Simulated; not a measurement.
# AlF2 on Si (111), part 2 of 3

This session takes Si and sets out to cut and relax a (111) slab, then compare the adsorption sites of AlF2.

DFT PBE+D3(BJ), scalar-relativistic, plane waves, PAW. The steps go on from the part before.

**4. AlF2 put at a top (Si) site**

With the adsorbate the run is spin-polarised.

input.yaml

```yaml
crystal:
  lattice:
    - [7.6671877233, 0.0, 0.0]
    - [-3.8335938617, 6.639979344, 0.0]
    - [0.0, 0.0, 26.8727616316]
  atoms:
    - { symbol: Si, position: [0.6666666667, 0.3333333333, 0.3163054143] }
    - { symbol: Si, position: [0.6666666667, 0.8333333333, 0.3163054143] }
    - { symbol: Si, position: [0.1666666667, 0.3333333333, 0.3163054143] }
    - { symbol: Si, position: [0.1666666667, 0.8333333333, 0.3163054143] }
    - { symbol: Si, position: [0.5, 0.5, 0.3454252003] }
    - { symbol: Si, position: [0.5, 0.0, 0.3454252003] }
    - { symbol: Si, position: [0.0, 0.5, 0.3454252003] }
    - { symbol: Si, position: [0.0, 0.0, 0.3454252003] }
    - { symbol: Si, position: [0.0, 0.5, 0.4327845585] }
    - { symbol: Si, position: [0.0, 0.0, 0.4327845585] }
    - { symbol: Si, position: [0.5, 0.5, 0.4327845585] }
    - { symbol: Si, position: [0.5, 0.0, 0.4327845585] }
    - { symbol: Si, position: [0.8333333333, 0.6666666667, 0.4610524911] }
    - { symbol: Si, position: [0.8333333333, 0.1666666667, 0.4610524911] }
    - { symbol: Si, position: [0.3333333333, 0.6666666667, 0.4610524911] }
    - { symbol: Si, position: [0.3333333333, 0.1666666667, 0.4610524911] }
    - { symbol: Si, position: [0.3333333333, 0.6666666667, 0.5504915776] }
    - { symbol: Si, position: [0.3333333333, 0.1666666667, 0.5504915776] }
    - { symbol: Si, position: [0.8333333333, 0.6666666667, 0.5504915776] }
    - { symbol: Si, position: [0.8333333333, 0.1666666667, 0.5504915776] }
    - { symbol: Si, position: [0.1666666667, 0.8333333333, 0.5758633604] }
    - { symbol: Si, position: [0.1666666667, 0.3333333333, 0.5758633604] }
    - { symbol: Si, position: [0.6666666667, 0.8333333333, 0.5758633604] }
    - { symbol: Si, position: [0.6666666667, 0.3333333333, 0.5758633604] }
    - { symbol: Al, position: [0.6666666667, 0.8333333333, 0.6621961323], spin: 1.0 }
    - { symbol: F, position: [0.7940028953, 0.7453585038, 0.6930824257] }
    - { symbol: F, position: [0.5393304381, 0.9213081628, 0.6930824257] }
basis:
  ecutwfc: 420
kpoints:
  mp_grid: { grid: [6, 6, 1] }
hamiltonian:
  xc: pbe
  dispersion: d3bj
scf:
  occupations: { method: gaussian, width: 0.05 }
output:
  forces: true
  eigenvalues: true
  populations: true
magnetization:
  spin_polarized: true
relax:
  adjacent_minimum: "off"
  f_tol: 0.03
  max_steps: 70
  constraints: [{ sites: [0, 1, 2, 3, 4, 5, 6, 7, 8, 9, 10, 11] }]
efield:
  axis: 3
  dipole_correction: true
  ramp_width: 0.04
```

Command:

```
dft run input.yaml --threads 4 --pin off --max-ram 12288MiB --backend cpu --events-out ev --progress --plain --runs-dir out
```

Log:

```text
Warning: RAYON_NUM_THREADS=4 ignored (pool sized by the plan → 4); use --threads N
Engine: dft, x86_64-unknown-linux-gnu
Pseudopotentials: kind: paw
Pseudopotential: Si, paw, valence charge 4, recommended cutoff 420 eV (normal), Si.paw
Pseudopotential: Al, paw, valence charge 3, recommended cutoff 420 eV (normal), Al.paw
Pseudopotential: F, paw, valence charge 7, recommended cutoff 420 eV (normal), F.paw
Functional definition: PBE
  parameter kappa = 0.804
  parameter beta = 0.06672455060314922
  exchange = pbe_x(kappa = kappa, mu = beta*pi^2/3)
  correlation = pbe_c(beta = beta)
Crystal: 27 atoms, lattice volume = 1368.091 Å³
Basis set: ecut = 420 eV, 26699 PW (Γ), exchange–correlation on 108×108×360 points (8 copies of the dense FFT grid, shifted against one another)
Bands: 84, of which v1, the nominal top of the filled ones, is band 57 counted from 1 (56 counted from 0)
Symmetry: 1 space group operations
k-points: 20 of 36 (time reversal used)
Non-local potential: Si, projectors of the file, l = 0: 2, l = 1: 2, l = 2: 2
Non-local potential: Al, projectors of the file, l = 0: 2, l = 1: 2, l = 2: 1
Non-local potential: F, projectors of the file, l = 0: 2, l = 1: 2, l = 2: 1
PAW form: soft (Blöchl's): semilocal exchange-correlation on the pseudo side does not see the compensation charge
PAW one-centre angular grid: Si, 110 points (default); XC on 64 Gauss nodes
PAW one-centre angular grid: Al, 110 points (default); XC on 64 Gauss nodes
PAW one-centre angular grid: F, 110 points (default); XC on 64 Gauss nodes
Initial density: superposition of atomic densities (neutral atoms: chi_scale 0, normalization atom)
Starting moments: Σ|m| = 1 μB on 1 of 27 sites
Initial wavefunctions: pseudopotential atomic-orbital guess
Functional: x = pbe(κ = 0.804, μ = 0.2195149727645171), c = pbe(β = 0.06672455060314922)
SCF iter   1: F=—  HF=-17418.464218 eV  |F-HF|=—  |Δ(HF+E_count)|=         —  Δρ=1.73e-2 (↑1.70e-2 ↓1.73e-2)  dr2=1.84e1  dr2_m=5.84e-2  M=0.026 μB ∫|m|=0.174 μB  β_m=0.30  ethr=3.10e-3  p=0.000 e·Å  D=5.08e-8 V/Å  ΔV_dip=-0.00 eV  dr2_dipole=2.74e-2  V_vac-E_F(+/−)=6.29/6.29 eV  ⟨swp⟩=8.8  Hψ=19757  notcnv=0  defer=274
efield: sawtooth ramp at fractional position 0.9847 (placed from the atoms, in the widest stretch of the axis that holds none; the zero of the levels goes with the place), width 0.0400; the density the first Hamiltonian is built on has a dipole p = 0.000 e·Å; the dipole correction subtracts the counter field D = 5.08e-8 V/Å, which shifts the + side's vacuum level by -0.00 eV against the − side's; the planar-averaged density in the ramp window peaks in size at 1.1e-7 e/Å³
preconditioner: auto → LDOS  [metal: Δε(μ)=0.033 eV  Ē_g=8.034 eV  σ=0.050 eV  W_gap=0.36  n_scr=134 (ndim 8)  ℏωp=10.5 eV  f_vac=0.527  D(μ)=12.95/eV (n_scr^D=52)]
spin=Collinear: LDOS preconditioning applied to the charge; magnetization (m = ρ↑ − ρ↓) channel mixes plain (no charge-response kernel on spin).
SCF iter   2: F=—  HF=-17415.257009 eV  |F-HF|=—  |Δ(HF+E_count)|=    3.21e0  Δρ=9.77e-3 (↑9.70e-3 ↓9.77e-3)  dr2=6.96e0  dr2_m=2.97e-2  M=0.025 μB ∫|m|=0.164 μB  β_m=0.30  ethr=3.10e-3  p=-0.034 e·Å  D=-4.55e-3 V/Å  ΔV_dip=0.12 eV  dr2_dipole=1.21e-1  V_vac-E_F(+/−)=6.18/6.05 eV  ⟨swp⟩=2.0  Hψ=6474  notcnv=0  defer=707  κ⁻¹=1.0e0(r=1)
SCF iter   3: F=—  HF=-17414.270765 eV  |F-HF|=—  |Δ(HF+E_count)|=   9.86e-1  Δρ=5.76e-3 (↑5.76e-3 ↓5.76e-3)  dr2=3.15e0  dr2_m=1.44e-2  M=0.023 μB ∫|m|=0.136 μB  β_m=0.30  ethr=3.10e-3  p=-0.083 e·Å  D=-1.10e-2 V/Å  ΔV_dip=0.29 eV  dr2_dipole=2.18e-1  V_vac-E_F(+/−)=6.07/5.77 eV  ⟨swp⟩=2.0  Hψ=4493  notcnv=0  defer=760  κ⁻¹=5.5e-2(r=2)
SCF iter   4: F=—  HF=-17413.870065 eV  |F-HF|=—  |Δ(HF+E_count)|=   4.01e-1  Δρ=2.19e-3 (↑2.19e-3 ↓2.16e-3)  dr2=7.04e-1  dr2_m=6.48e-3  M=0.020 μB ∫|m|=0.109 μB  β_m=0.30  ethr=2.79e-3  p=-0.150 e·Å  D=-1.98e-2 V/Å  ΔV_dip=0.53 eV  dr2_dipole=1.12e-1  V_vac-E_F(+/−)=5.83/5.30 eV  ⟨swp⟩=2.9  Hψ=4951  notcnv=0  defer=760  κ⁻¹=2.0e-3(r=3)
[... 82 lines left out ...]
  atom   7  Si     0.00366040    -0.00355735    -0.58870438
  atom   8  Si     0.00598594     0.00798412    -0.69357884
  atom   9  Si    -0.00692717    -0.00371861     0.18584852
  atom  10  Si     0.01971226     0.00581060     0.27604370
  atom  11  Si     0.00504287    -0.02139530     0.26919392
  atom  12  Si    -0.02175976     0.01443707     0.28716604
  atom  13  Si    -0.00199134     0.00317485     0.00743464
  atom  14  Si     0.00193119    -0.00068917     0.00104023
  atom  15  Si     0.00699268     0.00212973    -0.00172726
  atom  16  Si     0.00025927     0.00008326    -0.00284262
  atom  17  Si    -0.00375328     0.00148441     0.01065935
  atom  18  Si    -0.00383000     0.00086845     0.01184728
  atom  19  Si     0.00472262    -0.00187725    -0.00351818
  atom  20  Si     0.00045929    -0.00095078     0.00162384
  atom  21  Si     0.00289719     0.00494679     0.00296925
  atom  22  Si     0.00411484    -0.00640573     0.00381797
  atom  23  Si    -0.00580228     0.00498917    -0.01782065
  atom  24  Si    -0.00074902    -0.00536965     0.00073588
  atom  25  Al    -0.00818324     0.00235038     0.01508778
  atom  26  F     -0.01988170     0.00947667     0.00082720
  atom  27  F      0.02463457    -0.00829638    -0.00997119
  max |Σ_I F_I| component: 2.54e-4 eV/Å
--- Band table (eV; the first three rows and the last of 40) ---
[... 4 lines left out ...]
--- Relaxed structure (6 steps of the walk, 5 accepted, 0 SCFs on fresh bases) ---
  F+E_penalty+E_count = -17414.25275156 eV   max|allowed force component| = 2.463e-2 eV/Å
  atoms:
    - { symbol: Si, position: [0.6666666667, 0.3333333333, 0.3163054143] }
    - { symbol: Si, position: [0.6666666666999999, 0.8333333333, 0.3163054143] }
    - { symbol: Si, position: [0.16666666669999997, 0.3333333333, 0.3163054143] }
    - { symbol: Si, position: [0.16666666669999997, 0.8333333333, 0.3163054143] }
    - { symbol: Si, position: [0.49999999999999994, 0.5, 0.3454252003] }
    - { symbol: Si, position: [0.5, 0.0, 0.3454252003] }
    - { symbol: Si, position: [0.0, 0.5, 0.3454252003] }
    - { symbol: Si, position: [0.0, 0.0, 0.3454252003] }
    - { symbol: Si, position: [0.0, 0.5, 0.43278455849999997] }
    - { symbol: Si, position: [0.0, 0.0, 0.43278455849999997] }
    - { symbol: Si, position: [0.49999999999999994, 0.5, 0.43278455849999997] }
    - { symbol: Si, position: [0.5, 0.0, 0.43278455849999997] }
    - { symbol: Si, position: [0.8335930913681554, 0.6663582372941528, 0.4612722005679317] }
    - { symbol: Si, position: [0.8336481307791871, 0.16719018391249155, 0.46121636400893473] }
    - { symbol: Si, position: [0.33274063041357566, 0.6663107202950955, 0.4611645435732963] }
    - { symbol: Si, position: [0.33329343072369944, 0.16673485545638914, 0.4613064084246938] }
    - { symbol: Si, position: [0.332607925289001, 0.6663004682275536, 0.5496490102689238] }
    - { symbol: Si, position: [0.3332760395189305, 0.16707954515861756, 0.5504085370304251] }
    - { symbol: Si, position: [0.8343331507136578, 0.6659425211804807, 0.5497560591908628] }
    - { symbol: Si, position: [0.8339852093387087, 0.16776316603924366, 0.5497874947877895] }
    - { symbol: Si, position: [0.1667977882893284, 0.8330263527941288, 0.576408018793572] }
    - { symbol: Si, position: [0.16647707271665216, 0.3340696814933916, 0.5767969371080205] }
    - { symbol: Si, position: [0.6672186838527607, 0.8327901815112381, 0.5775395499183159] }
    - { symbol: Si, position: [0.6671946087184418, 0.3335889996781117, 0.5765172695870944] }
    - { symbol: Al, position: [0.6623859524334239, 0.8358252138706018, 0.6674188600747858] }
    - { symbol: F, position: [0.7833122598051443, 0.7457038059093617, 0.6999224916389044] }
    - { symbol: F, position: [0.5363948543915695, 0.9293828853454883, 0.6963470366768527] }
--- Löwdin populations: 27 sites ---
  site symbol       q [e]    m [muB]
     0     Si      3.9482     0.6417
     1     Si      3.9485     0.6325
     2     Si      3.9490     0.6435
     3     Si      3.9481     0.6410
     4     Si      3.9629    -0.0108
     5     Si      3.9636    -0.0113
     6     Si      3.9650    -0.0012
     7     Si      3.9631    -0.0109
     8     Si      3.9441     0.1065
     9     Si      3.9575     0.0498
    10     Si      3.9579     0.0495
    11     Si      3.9554     0.0505
    12     Si      3.9550    -0.0291
    13     Si      3.9558    -0.0291
    14     Si      3.9555    -0.0288
    15     Si      3.9569    -0.0497
    16     Si      3.9397     0.0231
    17     Si      3.9526     0.0230
    18     Si      3.9401     0.0245
    19     Si      3.9394     0.0230
    20     Si      3.9297    -0.5893
    21     Si      3.9800    -0.5634
    22     Si      4.1591     0.0015
    23     Si      3.9394    -0.5860
    24     Al      1.6806    -0.0088
    25      F      7.5266    -0.0016
    26      F      7.5276    -0.0017
  spilling = 0.010608 (of n_electrons = 113.000000)
```

It took 11 min on 4 threads of an x86-64 CPU, shared host; peak memory 4.9 GiB.

Step by step:

| step | energy from step 1 (eV/cell) | largest force component (eV/Å) |
| --- | --- | --- |
| 1 | 0.0000 | 1.0340 |
| 2 | -0.0734 | 0.2654 |
| 3 | -0.0338 | 0.5309 |
| 4 | -0.0763 | 0.1332 |
| 5 | -0.0778 | 0.0246 |
| 6 | -0.0778 | 0.0246 |

Step 1 is the start. Step 3 was tried and not accepted.

This gives gap on the mesh 0.32 eV (a mesh can miss band crossings, so it may be none); dipole along +c -0.262 e·Å per cell.

Per atom:

| atom | moment in the atom's sphere (μB) | Löwdin electrons |
| --- | --- | --- |
| Si1 | 0.20 | 3.95 |
| Si2 | 0.19 | 3.95 |
| Si3 | 0.20 | 3.95 |
| Si4 | 0.19 | 3.95 |
| Si5 | 0.02 | 3.96 |
| Si6 | 0.02 | 3.96 |
| Si7 | 0.03 | 3.96 |
| Si8 | 0.02 | 3.96 |
| Si9 | 0.05 | 3.94 |
| Si10 | 0.02 | 3.96 |
| Si11 | 0.02 | 3.96 |
| Si12 | 0.02 | 3.96 |
| Si13 | -0.01 | 3.96 |
| Si14 | -0.01 | 3.96 |
| Si15 | -0.01 | 3.96 |
| Si16 | -0.02 | 3.96 |
| Si17 | 0.00 | 3.94 |
| Si18 | -0.01 | 3.95 |
| Si19 | 0.00 | 3.94 |
| Si20 | 0.00 | 3.94 |
| Si21 | -0.18 | 3.93 |
| Si22 | -0.16 | 3.98 |
| Si23 | 0.00 | 4.16 |
| Si24 | -0.17 | 3.94 |
| Al25 | 0.00 | 1.68 |
| F26 | 0.00 | 7.53 |
| F27 | 0.00 | 7.53 |

The Löwdin counts miss 1.20 of the 113 electrons, which the atomic orbitals do not span, so they are no charges.

**5. A run with other settings**

input.yaml

```yaml
crystal:
  lattice:
    - [7.6671877233, 0.0, 0.0]
    - [-3.8335938617, 6.639979344, 0.0]
    - [0.0, 0.0, 26.8727616316]
  atoms:
    - { symbol: Si, position: [0.6666666667, 0.3333333333, 0.3163054143], spin: 2.0 }
    - { symbol: Si, position: [0.6666666667, 0.8333333333, 0.3163054143] }
    - { symbol: Si, position: [0.1666666667, 0.3333333333, 0.3163054143] }
    - { symbol: Si, position: [0.1666666667, 0.8333333333, 0.3163054143] }
    - { symbol: Si, position: [0.5, 0.5, 0.3454252003] }
    - { symbol: Si, position: [0.5, 0.0, 0.3454252003] }
    - { symbol: Si, position: [0.0, 0.5, 0.3454252003] }
    - { symbol: Si, position: [0.0, 0.0, 0.3454252003] }
    - { symbol: Si, position: [0.0, 0.5, 0.4327845585] }
    - { symbol: Si, position: [0.0, 0.0, 0.4327845585] }
    - { symbol: Si, position: [0.5, 0.5, 0.4327845585] }
    - { symbol: Si, position: [0.5, 0.0, 0.4327845585] }
    - { symbol: Si, position: [0.8335930914, 0.6663582373, 0.4612722006] }
    - { symbol: Si, position: [0.8336481308, 0.1671901839, 0.461216364] }
    - { symbol: Si, position: [0.3327406304, 0.6663107203, 0.4611645436] }
    - { symbol: Si, position: [0.3332934307, 0.1667348555, 0.4613064084] }
    - { symbol: Si, position: [0.3326079253, 0.6663004682, 0.5496490103] }
    - { symbol: Si, position: [0.3332760395, 0.1670795452, 0.550408537] }
    - { symbol: Si, position: [0.8343331507, 0.6659425212, 0.5497560592] }
    - { symbol: Si, position: [0.8339852093, 0.167763166, 0.5497874948] }
    - { symbol: Si, position: [0.1667977883, 0.8330263528, 0.5764080188] }
    - { symbol: Si, position: [0.1664770727, 0.3340696815, 0.5767969371] }
    - { symbol: Si, position: [0.6672186839, 0.8327901815, 0.5775395499] }
    - { symbol: Si, position: [0.6671946087, 0.3335889997, 0.5765172696] }
    - { symbol: Al, position: [0.6623859524, 0.8358252139, 0.6674188601], spin: 1.0 }
    - { symbol: F, position: [0.7833122598, 0.7457038059, 0.6999224916] }
    - { symbol: F, position: [0.5363948544, 0.9293828853, 0.6963470367] }
basis:
  ecutwfc: 420
kpoints:
  mp_grid: { grid: [6, 6, 1] }
hamiltonian:
  xc: pbe
  dispersion: d3bj
scf:
  occupations: { method: gaussian, width: 0.05 }
  max_iter: 75
output:
  forces: true
  eigenvalues: true
efield:
  axis: 3
  dipole_correction: true
  ramp_width: 0.04
```

Command:

```
dft run input.yaml --threads 4 --pin off --max-ram 12288MiB --backend cpu --events-out ev --progress --plain --runs-dir out
```

Log:

```text
Error: inconsistent input (magnetization.spin_polarized): false but per-atom `spin:`, `per_species`, `initial_magnetization`, `magnetic_field`, or `spin_locking` is set
```

Wall time 0.02 s (4 threads, shared host); peak memory 0.13 GiB.

**6. Why it ended so**

The run ended at the input check. The line that matters: «inconsistent input (magnetization.spin_polarized): false but per-atom `spin:`, `per_species`, `initial_magnetization`, `magnetic_field`, or `spin_locking` is set»

The suspect setting: magnetization.spin_polarized is missing. Starting moments are given, but spin polarisation is off.

What to do: make the spin settings agree.

(Part 2 of 3 ends here.)
